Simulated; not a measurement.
# TiW: what a guessed cell relaxes into, part 2 of 2

Where does this trial cell of TiW go when cell and atoms are let free?

DFT PBE, scalar-relativistic, plane waves, PAW. Earlier steps stand in the parts before.

### 4 Spin check on a coarse mesh

File input.yaml:

```yaml
crystal:
  lattice:
    - [2.8343920136, 0.0, 0.0]
    - [-1.4171960068, 2.454655488, 0.0]
    - [0.0, 0.0, 4.7816467084]
  atoms:
    - { symbol: Ti, position: [0.3333333333, 0.6666666667, 0.5], spin: 1.0 }
    - { symbol: W, position: [0.6666666667, 0.3333333333, 0.0] }
basis:
  ecutwfc: 420
kpoints:
  mp_grid: { grid: [6, 6, 4] }
hamiltonian:
  xc: pbe
scf:
  occupations: { method: gaussian, width: 0.1 }
  lower_state_search: "off"
output:
  forces: true
  stress: true
  eigenvalues: true
  populations: true
magnetization:
  spin_polarized: true
```

Run with:

```bash
$ dft run input.yaml --threads 1 --pin off --max-ram 2560MiB --backend cpu --events-out ev --progress --plain --runs-dir out
```

Output, shortened:

```text
[...]
SCF converged after 21 iterations
Magnetization: 0.0000 μB (13.0000 up, 13.0000 down)
Absolute magnetization: 0.0000 μB (∫|ρ↑−ρ↓|, with the PAW one-centre terms)
Spin contamination: 0.0000 ħ² per cell (⟨S²⟩ above its minimum at these occupations)
Per-site moments (μB) at R_I (Å): [(4.377611631162587e-6, 1.1691867055953944), (-5.732293754090794e-7, 1.1691867055953944)]
Free energy (F): -12883.917580 eV
[...]
E sigma→0 (E₀):  -12883.911049 eV
Entropy (-TS):   -0.013061 eV (-6.531 meV/atom)
Fermi energy:    17.520514 eV
[...]
--- Forces (eV/Å), atoms counted from 1 ---
  atom   1  Ti     0.00000000    -0.00000000     0.00000000
  atom   2  W      0.00000000     0.00000000     0.00000000
[...]
--- Stress (GPa, compression-positive) ---
       -0.014340      -0.000000       0.000000
       -0.000000      -0.014340       0.000000
        0.000000       0.000000       0.031130
  P = ⅓ Tr σ = 0.0008 GPa (0.008 kbar)
--- Band table (eV; the first three rows and the last of 42) ---
  k-point 0 ↑: bands = ["-56.0508", "-39.1673", "-20.3795", "-19.8124", "-19.8124", "-15.3302", "-15.1116", "-15.1116", "9.6897", "13.2836", "17.4107", "17.4107", "17.5289", "17.8199", "18.5640", "18.5640", "19.4029", "19.4029"]
[...]
--- Löwdin populations: 2 sites ---
  site symbol       q [e]    m [muB]
     0     Ti     11.7265     0.0000
     1      W     14.0257    -0.0000
  spilling = 0.009529 (of n_electrons = 26.000000)
```

It took 2.5 s on 1 thread of AMD EPYC 9R45 (Zen 5), shared host; peak memory 0.34 GiB.

Per atom:

```tsv
atom	Löwdin electrons
Ti1	11.73
W2	14.03
```

The Löwdin counts miss 0.25 of the 26 electrons, which the atomic orbitals do not span, so they are no charges.

The same cell is solved with trial moments on Ti. The largest site moment that stays is 0.00 μB and the cell's total 0.00 μB. The workflow keeps spin only above 0.25 μB on a site, so the next run goes without spin.

### 5 Relaxation on the finer mesh

The end of the coarse run is made exact in the group found at a tolerance of 0.06 Å and reduced to its primitive cell.

File input.yaml:

```yaml
crystal:
  lattice:
    - [2.8343920136, 0.0, 0.0]
    - [-1.4171960068, 2.454655488, 0.0]
    - [0.0, 0.0, 4.7816467084]
  atoms:
    - { symbol: Ti, position: [0.3333333333, 0.6666666667, 0.5] }
    - { symbol: W, position: [0.6666666667, 0.3333333333, 0.0] }
basis:
  ecutwfc: 420
kpoints:
  mp_grid: { grid: [24, 24, 12] }
hamiltonian:
  xc: pbe
scf:
  occupations: { method: gaussian, width: 0.1 }
output:
  forces: true
  stress: true
  eigenvalues: true
relax:
  adjacent_minimum: "off"
  f_tol: 0.01
  max_steps: 80
  cell: { stress_tol: 0.05 }
```

Run with:

```bash
$ dft run input.yaml --threads 1 --pin off --max-ram 2560MiB --backend cpu --events-out ev --progress --plain --runs-dir out
```

Output:

```text
Warning: RAYON_NUM_THREADS=1 ignored (pool sized by the plan → 1); use --threads N
[... 9 set-up lines as earlier in the session ...]
Crystal: 2 atoms, lattice volume = 33.268 Å³
Basis set: ecut = 420 eV, 651 PW (Γ), exchange–correlation on 40×40×64 points (8 copies of the dense FFT grid, shifted against one another)
Bands: 17, of which v1, the nominal top of the filled ones, is band 13 counted from 1 (12 counted from 0)
[... 2 set-up lines as earlier in the session ...]
k-points: 427 of 6912 (time reversal used)
[... 8 set-up lines as earlier in the session ...]
SCF iter   1: F=—  HF=-12883.960880 eV  |F-HF|=—  |Δ(HF+E_count)|=         —  Δρ=1.33e-2  dr2=1.79e-1  ethr=1.77e-3  ⟨swp⟩=4.8  Hψ=30031  notcnv=0
preconditioner: auto → none  [metal: Δε(μ)=0.001 eV  Ē_g=4.007 eV  σ=0.100 eV  W_gap=0.01  n_scr=8 (ndim 8)  ℏωp=20.4 eV  f_vac=0.000  D(μ)=2.80/eV (n_scr^D=34)  sad-step TF]
SCF iter   2: F=—  HF=-12883.957171 eV  |F-HF|=—  |Δ(HF+E_count)|=   3.71e-3  Δρ=1.23e-2  dr2=1.54e-1  ethr=6.90e-4  ⟨swp⟩=1.4  Hψ=10898  notcnv=0  defer=13
SCF iter   3: F=—  HF=-12883.945064 eV  |F-HF|=—  |Δ(HF+E_count)|=   1.21e-2  Δρ=1.77e-3  dr2=1.40e-3  ethr=5.93e-4  ⟨swp⟩=1.6  Hψ=7948  notcnv=0  defer=13
SCF iter   4: F=—  HF=-12883.944890 eV  |F-HF|=—  |Δ(HF+E_count)|=   1.74e-4  Δρ=7.68e-4  dr2=6.28e-4  ethr=5.38e-6  ⟨swp⟩=2.0  Hψ=9405  notcnv=0  defer=13
SCF iter   5: F=—  HF=-12883.944845 eV  |F-HF|=—  |Δ(HF+E_count)|=   4.49e-5  Δρ=3.35e-4  dr2=1.05e-4  ethr=2.42e-6  ⟨swp⟩=1.0  Hψ=7270  notcnv=0  defer=13
SCF iter   6: F=—  HF=-12883.944838 eV  |F-HF|=—  |Δ(HF+E_count)|=   7.29e-6  Δρ=8.26e-5  dr2=5.72e-6  ethr=4.06e-7  ⟨swp⟩=1.0  Hψ=7253  notcnv=0  defer=13
SCF iter   7: F=—  HF=-12883.944872 eV  |F-HF|=—  |Δ(HF+E_count)|=   3.37e-5  Δρ=1.17e-5  dr2=1.19e-7  ethr=2.20e-8  ⟨swp⟩=1.2  Hψ=7351  notcnv=0  defer=12
SCF iter   8: F=-12883.944872 eV  HF=-12883.944872 eV  |F-HF|=3.02e-10  |Δ(HF+E_count)|=   3.72e-9  Δρ=9.18e-7  dr2=4.02e-10  ethr=3.85e-10  ⟨swp⟩=4.3  Hψ=21875  notcnv=0
the search or the solves at the SCF's close seem to have found levels that the self-consistency loop had missed (the run counts 4). By its estimate they hold under 1e-12 electrons; where the run keeps them, the occupations were computed again with them
SCF 1 converged in 8 iterations: F = -12883.944872 eV  dr2 = 4.02e-10
relax step   1: F+E_penalty+E_count = -12883.94487167 eV  Δ(F+E_penalty+E_count) = +0.000e0 eV  max|allowed force component| = 4.626e-17 eV/Å  Δτ_max = 0.0000 Å  P = -0.521 GPa  Ω = 33.268 Å³  (8 SCF iters, dr2 threshold 1.00e-7 eV, accepted)
Crystal: 2 atoms, lattice volume = 33.075 Å³
Basis set: ecut = 420 eV, 665 PW (Γ), exchange–correlation on 40×40×64 points (8 copies of the dense FFT grid, shifted against one another)
[... 2 set-up lines as earlier in the session ...]
iter 1 solved again at ethr=2.05e-4 eV; its pass at ethr=3.10e-3 eV (dr2=5.33e-2 eV) is discarded
SCF iter   1: F=—  HF=-12883.956363 eV  |F-HF|=—  |Δ(HF+E_count)|=         —  Δρ=7.70e-3  dr2=5.31e-2  ethr=2.05e-4  ⟨swp⟩=1.0  Hψ=50188  notcnv=0
preconditioner: auto → Kerker (q_TF=auto, 2.621 Å⁻¹)  [metal: Δε(μ)=0.001 eV  Ē_g=3.996 eV  σ=0.100 eV  W_gap=0.00  n_scr=10 (ndim 8)  ℏωp=20.4 eV  f_vac=0.000  D(μ)=3.34/eV (n_scr^D=36)]
SCF iter   2: F=—  HF=-12883.952788 eV  |F-HF|=—  |Δ(HF+E_count)|=   3.57e-3  Δρ=3.78e-3  dr2=1.28e-2  ethr=2.04e-4  ⟨swp⟩=1.0  Hψ=7259  notcnv=0
SCF iter   3: F=—  HF=-12883.951529 eV  |F-HF|=—  |Δ(HF+E_count)|=   1.26e-3  Δρ=4.29e-4  dr2=6.76e-5  ethr=4.93e-5  ⟨swp⟩=1.1  Hψ=7326  notcnv=0
SCF iter   4: F=—  HF=-12883.951569 eV  |F-HF|=—  |Δ(HF+E_count)|=   4.00e-5  Δρ=1.07e-4  dr2=2.94e-6  ethr=2.60e-7  ⟨swp⟩=2.0  Hψ=8621  notcnv=0
iter 5 did not close the SCF: its close was put off for the readings that it lacked (scf_convergence_deferred on its scf_iter line)
SCF iter   5: F=-12883.951569 eV  HF=-12883.951569 eV  |F-HF|=4.93e-9  |Δ(HF+E_count)|=   2.95e-7  Δρ=1.45e-5  dr2=4.52e-8  ethr=1.13e-8  ⟨swp⟩=2.0  Hψ=9179  notcnv=0
SCF iter   6: F=-12883.951569 eV  HF=-12883.951569 eV  |F-HF|=1.27e-10  |Δ(HF+E_count)|=   1.09e-8  Δρ=2.78e-6  dr2=1.88e-9  ethr=1.74e-10  ⟨swp⟩=2.2  Hψ=26507  notcnv=0
the search or the solves at the SCF's close seem to have found levels that the self-consistency loop had missed (the run counts 5). By its estimate they hold under 1e-12 electrons; where the run keeps them, the occupations were computed again with them
SCF 2 converged in 6 iterations: F = -12883.951569 eV  dr2 = 1.88e-9
relax step   2: F+E_penalty+E_count = -12883.95156898 eV  Δ(F+E_penalty+E_count) = -6.697e-3 eV  max|allowed force component| = 5.551e-17 eV/Å  Δτ_max = 0.0000 Å  P = +0.813 GPa  Ω = 33.075 Å³  energy of the carried Pulay correction = +4.983e-5 eV  (6 SCF iters, dr2 threshold 2.00e-7 eV, accepted)
Crystal: 2 atoms, lattice volume = 33.790 Å³
Basis set: ecut = 420 eV, 677 PW (Γ), exchange–correlation on 40×40×64 points (8 copies of the dense FFT grid, shifted against one another)
iter 1 solved again at ethr=1.74e-5 eV; its pass at ethr=3.10e-3 eV (dr2=4.52e-3 eV) is discarded
SCF iter   1: F=—  HF=-12883.946150 eV  |F-HF|=—  |Δ(HF+E_count)|=         —  Δρ=2.66e-3  dr2=4.59e-3  ethr=1.74e-5  ⟨swp⟩=2.0  Hψ=47584  notcnv=0
preconditioner: auto → Kerker (q_TF=auto, 2.612 Å⁻¹)  [metal: Δε(μ)=0.001 eV  Ē_g=3.955 eV  σ=0.100 eV  W_gap=0.01  n_scr=10 (ndim 8)  ℏωp=20.2 eV  f_vac=0.000  D(μ)=3.26/eV (n_scr^D=36)]
SCF iter   2: F=—  HF=-12883.945647 eV  |F-HF|=—  |Δ(HF+E_count)|=   5.03e-4  Δρ=1.51e-3  dr2=1.38e-3  ethr=1.74e-5  ⟨swp⟩=1.0  Hψ=7259  notcnv=0
SCF iter   3: F=—  HF=-12883.945410 eV  |F-HF|=—  |Δ(HF+E_count)|=   2.37e-4  Δρ=2.11e-4  dr2=1.42e-5  ethr=5.32e-6  ⟨swp⟩=1.4  Hψ=7715  notcnv=0
SCF iter   4: F=—  HF=-12883.945485 eV  |F-HF|=—  |Δ(HF+E_count)|=   7.54e-5  Δρ=4.16e-5  dr2=3.47e-7  ethr=5.48e-8  ⟨swp⟩=2.3  Hψ=9082  notcnv=0
iter 5 did not close the SCF: its close was put off for the readings that it lacked (scf_convergence_deferred on its scf_iter line)
SCF iter   5: F=-12883.945485 eV  HF=-12883.945485 eV  |F-HF|=5.21e-9  |Δ(HF+E_count)|=   4.34e-9  Δρ=7.72e-6  dr2=1.84e-8  ethr=1.33e-9  ⟨swp⟩=2.6  Hψ=12047  notcnv=0
SCF iter   6: F=-12883.945485 eV  HF=-12883.945485 eV  |F-HF|=2.38e-10  |Δ(HF+E_count)|=   2.23e-9  Δρ=1.57e-6  dr2=6.66e-10  ethr=7.09e-11  ⟨swp⟩=2.0  Hψ=22023  notcnv=0
SCF 3 converged in 6 iterations: F = -12883.945485 eV  dr2 = 6.66e-10
relax step   3: F+E_penalty+E_count = -12883.94548495 eV  Δ(F+E_penalty+E_count) = +6.084e-3 eV  max|allowed force component| = 4.163e-17 eV/Å  Δτ_max = 0.0000 Å  P = -2.970 GPa  Ω = 33.790 Å³  energy of the carried Pulay correction = -1.156e-4 eV  (6 SCF iters, dr2 threshold 2.00e-7 eV, rejected (line search))
Crystal: 2 atoms, lattice volume = 33.227 Å³
iter 1 solved again at ethr=1.16e-5 eV; its pass at ethr=3.10e-3 eV (dr2=3.00e-3 eV) is discarded
SCF iter   1: F=—  HF=-12883.952406 eV  |F-HF|=—  |Δ(HF+E_count)|=         —  Δρ=2.07e-3  dr2=3.00e-3  ethr=1.16e-5  ⟨swp⟩=1.3  Hψ=46012  notcnv=0
preconditioner: auto → Kerker (q_TF=auto, 2.619 Å⁻¹)  [metal: Δε(μ)=0.002 eV  Ē_g=4.007 eV  σ=0.100 eV  W_gap=0.01  n_scr=10 (ndim 8)  ℏωp=20.4 eV  f_vac=0.000  D(μ)=3.30/eV (n_scr^D=36)]
SCF iter   2: F=—  HF=-12883.952111 eV  |F-HF|=—  |Δ(HF+E_count)|=   2.95e-4  Δρ=1.16e-3  dr2=8.82e-4  ethr=1.15e-5  ⟨swp⟩=1.0  Hψ=7259  notcnv=0
SCF iter   3: F=—  HF=-12883.951977 eV  |F-HF|=—  |Δ(HF+E_count)|=   1.34e-4  Δρ=1.58e-4  dr2=7.60e-6  ethr=3.39e-6  ⟨swp⟩=1.2  Hψ=7355  notcnv=0
SCF iter   4: F=—  HF=-12883.952036 eV  |F-HF|=—  |Δ(HF+E_count)|=   5.90e-5  Δρ=3.09e-5  dr2=1.87e-7  ethr=2.92e-8  ⟨swp⟩=2.4  Hψ=9166  notcnv=0
SCF iter   5: F=—  HF=-12883.952036 eV  |F-HF|=—  |Δ(HF+E_count)|=   1.69e-7  Δρ=5.65e-6  dr2=9.76e-9  ethr=7.19e-10  ⟨swp⟩=2.3  Hψ=12389  notcnv=0
SCF iter   6: F=—  HF=-12883.952036 eV  |F-HF|=—  |Δ(HF+E_count)|=  6.97e-10  Δρ=1.16e-6  dr2=3.24e-10  ethr=3.76e-11  ⟨swp⟩=2.1  Hψ=10226  notcnv=0
SCF iter   7: F=-12883.952036 eV  HF=-12883.952036 eV  |F-HF|=1.82e-12  |Δ(HF+E_count)|=  1.46e-11  Δρ=1.67e-7  dr2=7.47e-12  ethr=1.00e-12  ⟨swp⟩=6.1  Hψ=31087  notcnv=0
SCF 4 converged in 7 iterations: F = -12883.952036 eV  dr2 = 7.47e-12
relax step   4: F+E_penalty+E_count = -12883.95203573 eV  Δ(F+E_penalty+E_count) = -4.667e-4 eV  max|allowed force component| = 3.238e-17 eV/Å  Δτ_max = 0.0000 Å  P = -0.022 GPa  Ω = 33.227 Å³  energy of the carried Pulay correction = +1.444e-5 eV  (7 SCF iters, accepted)
Basis set: ecut = 420 eV, 665 PW (Γ), exchange–correlation on 40×40×72 points (8 copies of the dense FFT grid, shifted against one another)
[... 1 set-up line as earlier in the session ...]
iter 1 solved again at ethr=1.62e-8 eV; its pass at ethr=3.10e-3 eV (dr2=4.22e-6 eV) is discarded
SCF iter   1: F=—  HF=-12883.952031 eV  |F-HF|=—  |Δ(HF+E_count)|=         —  Δρ=1.36e-4  dr2=1.81e-7  ethr=1.62e-8  ⟨swp⟩=3.4  Hψ=52869  notcnv=0
preconditioner: auto → Kerker (q_TF=auto, 2.619 Å⁻¹)  [metal: Δε(μ)=0.007 eV  Ē_g=4.009 eV  σ=0.100 eV  W_gap=0.04  n_scr=10 (ndim 8)  ℏωp=20.4 eV  f_vac=0.000  D(μ)=3.28/eV (n_scr^D=36)]
SCF iter   2: F=—  HF=-12883.952022 eV  |F-HF|=—  |Δ(HF+E_count)|=   8.28e-6  Δρ=6.95e-5  dr2=4.75e-8  ethr=6.98e-10  ⟨swp⟩=1.0  Hψ=7341  notcnv=0
SCF iter   3: F=—  HF=-12883.952025 eV  |F-HF|=—  |Δ(HF+E_count)|=   3.06e-6  Δρ=1.10e-6  dr2=1.19e-10  ethr=1.83e-10  ⟨swp⟩=2.0  Hψ=11747  notcnv=0
iter 4 did not close the SCF: its close was put off for the readings that it lacked (scf_convergence_deferred on its scf_iter line)
SCF iter   4: F=-12883.952025 eV  HF=-12883.952025 eV  |F-HF|=5.46e-12  |Δ(HF+E_count)|=  6.37e-11  Δρ=1.50e-7  dr2=2.10e-12  ethr=1.00e-12  ⟨swp⟩=2.1  Hψ=12132  notcnv=0
iter 5 did not close the SCF: its close was put off for the readings that it lacked (scf_convergence_deferred on its scf_iter line)
SCF iter   5: F=-12883.952025 eV  HF=-12883.952025 eV  |F-HF|=3.64e-12  |Δ(HF+E_count)|=  1.82e-12  Δρ=2.22e-8  dr2=1.27e-13  ethr=1.00e-12  ⟨swp⟩=1.0  Hψ=7259  notcnv=0
iter 6 did not close the SCF: its close was put off for the readings that it lacked (scf_convergence_deferred on its scf_iter line)
SCF iter   6: F=-12883.952025 eV  HF=-12883.952025 eV  |F-HF|=3.64e-12  |Δ(HF+E_count)|=  1.82e-12  Δρ=6.09e-9  dr2=1.05e-14  ethr=1.00e-12  ⟨swp⟩=1.0  Hψ=7259  notcnv=0
iter 7 did not close the SCF: its close was put off for the readings that it lacked (scf_convergence_deferred on its scf_iter line)
SCF iter   7: F=-12883.952025 eV  HF=-12883.952025 eV  |F-HF|=5.46e-12  |Δ(HF+E_count)|=  1.82e-12  Δρ=8.57e-10  dr2=1.81e-16  ethr=1.00e-12  ⟨swp⟩=1.0  Hψ=7259  notcnv=0
SCF iter   8: F=-12883.952025 eV  HF=-12883.952025 eV  |F-HF|=3.64e-12  |Δ(HF+E_count)|=    0.00e0  Δρ=1.87e-10  dr2=8.40e-18  ethr=1.00e-12  ⟨swp⟩=2.0  Hψ=17966  notcnv=0
SCF 5 converged in 8 iterations: F = -12883.952025 eV  dr2 = 8.40e-18
relax step   5: F+E_penalty+E_count = -12883.95202530 eV  Δ(F+E_penalty+E_count) = +1.043e-5 eV  max|allowed force component| = 3.701e-17 eV/Å  Δτ_max = 0.0000 Å  P = -0.021 GPa  Ω = 33.227 Å³  stress off target by 2.19e-2 GPa  SCF on the basis re-selected at this cell (its energy is not comparable with the rows above)  (8 SCF iters)
basis re-selected at this cell: Δ(F+E_penalty+E_count) = +1.043e-5 eV, ΔP = +0.001 GPa vs the last step (what re-selecting the basis moved, of the pressure what is left beyond the Pulay correction that the steps carried, after the strain that the cell walked since its last selection, with what the two solves' SCF thresholds leave and, on support functions, any second-order correction that the steps lacked; it is no measure of the basis error at this ecutwfc). The dense FFT grid was sized anew with the basis: this SCF ran on 20×20×36 points, the steps before it on 20×20×32, so part of this shift can come from that change (see relax.cell in the input reference). This SCF's stress stands 2.19e-2 GPa from its target on what of the cell is left free (relax.cell.stress_tol is 5.00e-2 GPa) and its largest allowed force component is 3.70e-17 eV/Å (relax.f_tol is 1.00e-2 eV/Å): within both
SCF converged after 8 iterations
Free energy (F): -12883.952025 eV
Harris-Foulkes:  -12883.952025 eV  (|F-HF|=3.64e-12)
Internal energy: -12883.935619 eV  (E = F + TS)
E sigma→0 (E₀):  -12883.943822 eV
Entropy (-TS):   -0.016406 eV (-8.203 meV/atom)
Fermi energy:    17.594281 eV
--- Per-component energies (eV) ---
  E_band       = -250.789488
  E_kinetic    = 721.826383
  E_local      = -1439.524634  (includes V_loc(G=0)·N_el)
  E_nonlocal   = 9.417844
  E_hartree    = 556.796148
  E_xc         = -363.918977
  E_vxc        = -360.146818  (∫ρ·V_xc dr)
  E_paw        = -9610.194809  (= ΣΔE_a)
  E_vpaw       = -295.954625  (= ΣTr[D̂ρ^β])
  E_aug_tail   = 0.000066  (compensation charges beyond the density's cutoff)
  E_ewald      = -2758.337640
  E_smearing   = -0.016406  (= −TS)
  E_closure    = 0.000000  (closes the sum)
  Σ components = -12883.952025   (vs F -12883.952025, Δ=0.00e0)
--- Forces (eV/Å), atoms counted from 1 ---
  atom   1  Ti    -0.00000000    -0.00000000     0.00000000
  atom   2  W      0.00000000     0.00000000     0.00000000
  max |Σ_I F_I| component: 0.00e0 eV/Å
--- Stress (GPa, compression-positive) ---
       -0.019974       0.000000       0.000000
        0.000000      -0.019974       0.000000
        0.000000       0.000000      -0.021891
  P = ⅓ Tr σ = -0.0206 GPa (-0.206 kbar)
--- Band table (eV; the first three rows and the last of 427) ---
  k-point 0: bands = ["-56.0425", "-39.0691", "-20.3827", "-19.7530", "-19.7530", "-15.2640", "-14.9678", "-14.9678", "9.6823", "13.2600", "17.3362", "17.4383", "17.4383", "17.5788", "18.6596", "18.6596", "19.6474"]
  k-point 1: bands = ["-56.0425", "-39.0692", "-20.3811", "-19.7529", "-19.7529", "-15.2670", "-14.9678", "-14.9678", "9.7318", "13.2547", "17.2179", "17.4283", "17.4283", "17.5470", "18.6335", "18.6335", "19.6997"]
  k-point 2: bands = ["-56.0425", "-39.0693", "-20.3766", "-19.7529", "-19.7529", "-15.2751", "-14.9679", "-14.9679", "9.8743", "13.2335", "16.8945", "17.4027", "17.4027", "17.4780", "18.5667", "18.5667", "19.8427"]
  k-point 426: bands = ["-55.9436", "-38.9290", "-20.4771", "-20.4681", "-20.1924", "-15.4614", "-15.4520", "-15.1611", "15.1073", "15.2759", "15.5813", "15.6577", "16.3014", "17.3215", "18.8175", "18.8961", "21.2226"]
--- Relaxed structure (4 steps of the walk, 3 accepted, 1 SCFs on fresh bases) ---
  F+E_penalty+E_count = -12883.95202530 eV   max|allowed force component| = 3.701e-17 eV/Å   (the final SCF, on the basis selected at the relaxed cell)
  cell:  # Å, volume = 33.2273 Å³
    - [2.8053273137588275, 0.0, 0.0]
    - [-1.4026636568794137, 2.429484719645503, 0.0]
    - [0.0, 0.0, 4.875256379125393]
  atoms:
    - { symbol: Ti, position: [0.3333333333333333, 0.6666666666666667, 0.5] }
    - { symbol: W, position: [0.6666666666666667, 0.33333333333333337, 0.0] }
```

Wall time 47 s (1 thread of AMD EPYC 9R45 (Zen 5), shared host); peak memory 0.61 GiB.

Step by step:

| step | energy from step 1 (eV/cell) | largest force component (eV/Å) | pressure (GPa) | volume (Å³) |
| --- | --- | --- | --- | --- |
| 1 | 0.0000 | 0.0000 | -0.52 | 33.27 |
| 2 | -0.0067 | 0.0000 | 0.81 | 33.08 |
| 3 | -0.0006 | 0.0000 | -2.97 | 33.79 |
| 4 | -0.0072 | 0.0000 | -0.02 | 33.23 |
| 5 | -0.0072 | 0.0000 | -0.02 | 33.23 |

Step 1 is the start. Step 5 repeats the geometry before it on a plane-wave basis chosen anew for that cell, so its energy need not be comparable with the rows above. Step 3 was tried and not accepted.

|  | before | after | change |
| --- | --- | --- | --- |
| a (Å) | 2.834 | 2.805 | -1.0 % |
| b (Å) | 2.834 | 2.805 | -1.0 % |
| c (Å) | 4.782 | 4.875 | +2.0 % |
| volume (Å³/atom) | 16.63 | 16.61 | -0.1 % |
| shortest distance (Å) | 2.834 | 2.805 | -1.0 % |
| space group (0.01 Å) | P-6m2 | P-6m2 | same |

The run keeps the 12 symmetry operations of the start, so it could not have lowered the symmetry.

### 6 Variant: xc pbesol, ecutwfc left out

Edit input.yaml of step 5 so:

```diff
@@ -8,4 +8,2 @@
     - { symbol: W, position: [0.6666666667, 0.3333333333, 0.0] }
-basis:
-  ecutwfc: 420
 kpoints:
@@ -13,3 +11,3 @@
 hamiltonian:
-  xc: pbe
+  xc: pbesol
 scf:
@@ -18,4 +16,4 @@
   forces: true
+  eigenvalues: true
   stress: true
-  eigenvalues: true
 relax:
```

Run with:

```bash
$ dft run input.yaml --threads 1 --pin off --max-ram 2560MiB --backend cpu --events-out ev --progress --plain --runs-dir out
```

Output, shortened:

```text
Warning: RAYON_NUM_THREADS=1 ignored (pool sized by the plan → 1); use --threads N
[...]
[... 3 set-up lines as earlier in the session ...]
Functional definition: PBEsol
[...]
Crystal: 2 atoms, lattice volume = 33.268 Å³
Basis set: ecut = 420 eV, 651 PW (Γ), exchange–correlation on 40×40×64 points (8 copies of the dense FFT grid, shifted against one another)
Bands: 17, of which v1, the nominal top of the filled ones, is band 13 counted from 1 (12 counted from 0)
[... 2 set-up lines as earlier in the session ...]
k-points: 427 of 6912 (time reversal used)
[...]
  atom   2  W      0.00000000     0.00000000     0.00000000
[...]
--- Stress (GPa, compression-positive) ---
        0.001476       0.000000      -0.000000
        0.000000       0.001476       0.000000
       -0.000000       0.000000       0.004202
  P = ⅓ Tr σ = 0.0024 GPa (0.024 kbar)
--- Band table (eV; the first three rows and the last of 427) ---
  k-point 0: bands = ["-55.4295", "-38.2306", "-19.7900", "-19.0876", "-19.0876", "-14.5310", "-14.1841", "-14.1841", "10.0716", "13.6697", "17.8343", "17.9374", "17.9374", "18.1885", "19.2343", "19.2343", "20.2644"]
[...]
--- Relaxed structure (6 steps of the walk, 5 accepted, 1 SCFs on fresh bases) ---
  F+E_penalty+E_count = -12729.91883988 eV   max|allowed force component| = 1.203e-16 eV/Å   (the final SCF, on the basis selected at the relaxed cell)
  cell:  # Å, volume = 32.1324 Å³
    - [2.7725397713074056, 0.0, 0.0]
    - [-1.3862698856537028, 2.401089874954911, 0.0]
    - [0.0, 0.0, 4.826776153667264]
  atoms:
    - { symbol: Ti, position: [0.33333333333333326, 0.6666666666666666, 0.5] }
    - { symbol: W, position: [0.6666666666666666, 0.3333333333333333, 0.0] }
```

Run time: 63 s. Hardware: 1 thread of AMD EPYC 9R45 (Zen 5), shared host; peak memory 0.61 GiB.

```tsv
run	ending	energy change	pressure (GPa)	gap (eV)	force (eV/Å)	cycles	time
step 5	converged	-	0.0	0.00	0.00	-	47 s
variant	converged	not comparable	0.0	0.00	0.00	-	63 s
```

Total energies don't compare across a change of functional; the final volume goes from 33.23 to 32.13 Å³.

### 7 Outcome

The summary covers parts 1 to 2. Changes of volume or cell count from the first structure of part 1.

| quantity | value |
| --- | --- |
| symmetry at the end (tolerance 0.05 Å) | space group P-6m2 (No. 187) |
| conventional cell | a = 2.805 Å, b = 2.805 Å, c = 4.875 Å, α = 90.00°, β = 90.00°, γ = 120.00° |
| volume | 16.61 Å³/atom |
| energy over the elements | +0.27 eV/atom |
| gap on the mesh | none (metal) |

**Reading.** The space group P-6m2 (No. 187) is kept, and the volume per atom grows by 5.2 % from the first guess. The formation energy is positive, so the separate elements lie lower. No finished test with a distortion of lower symmetry is shown, so the end may be a saddle point. Spin-orbit coupling is left out for W. Other magnetic orders were not searched.
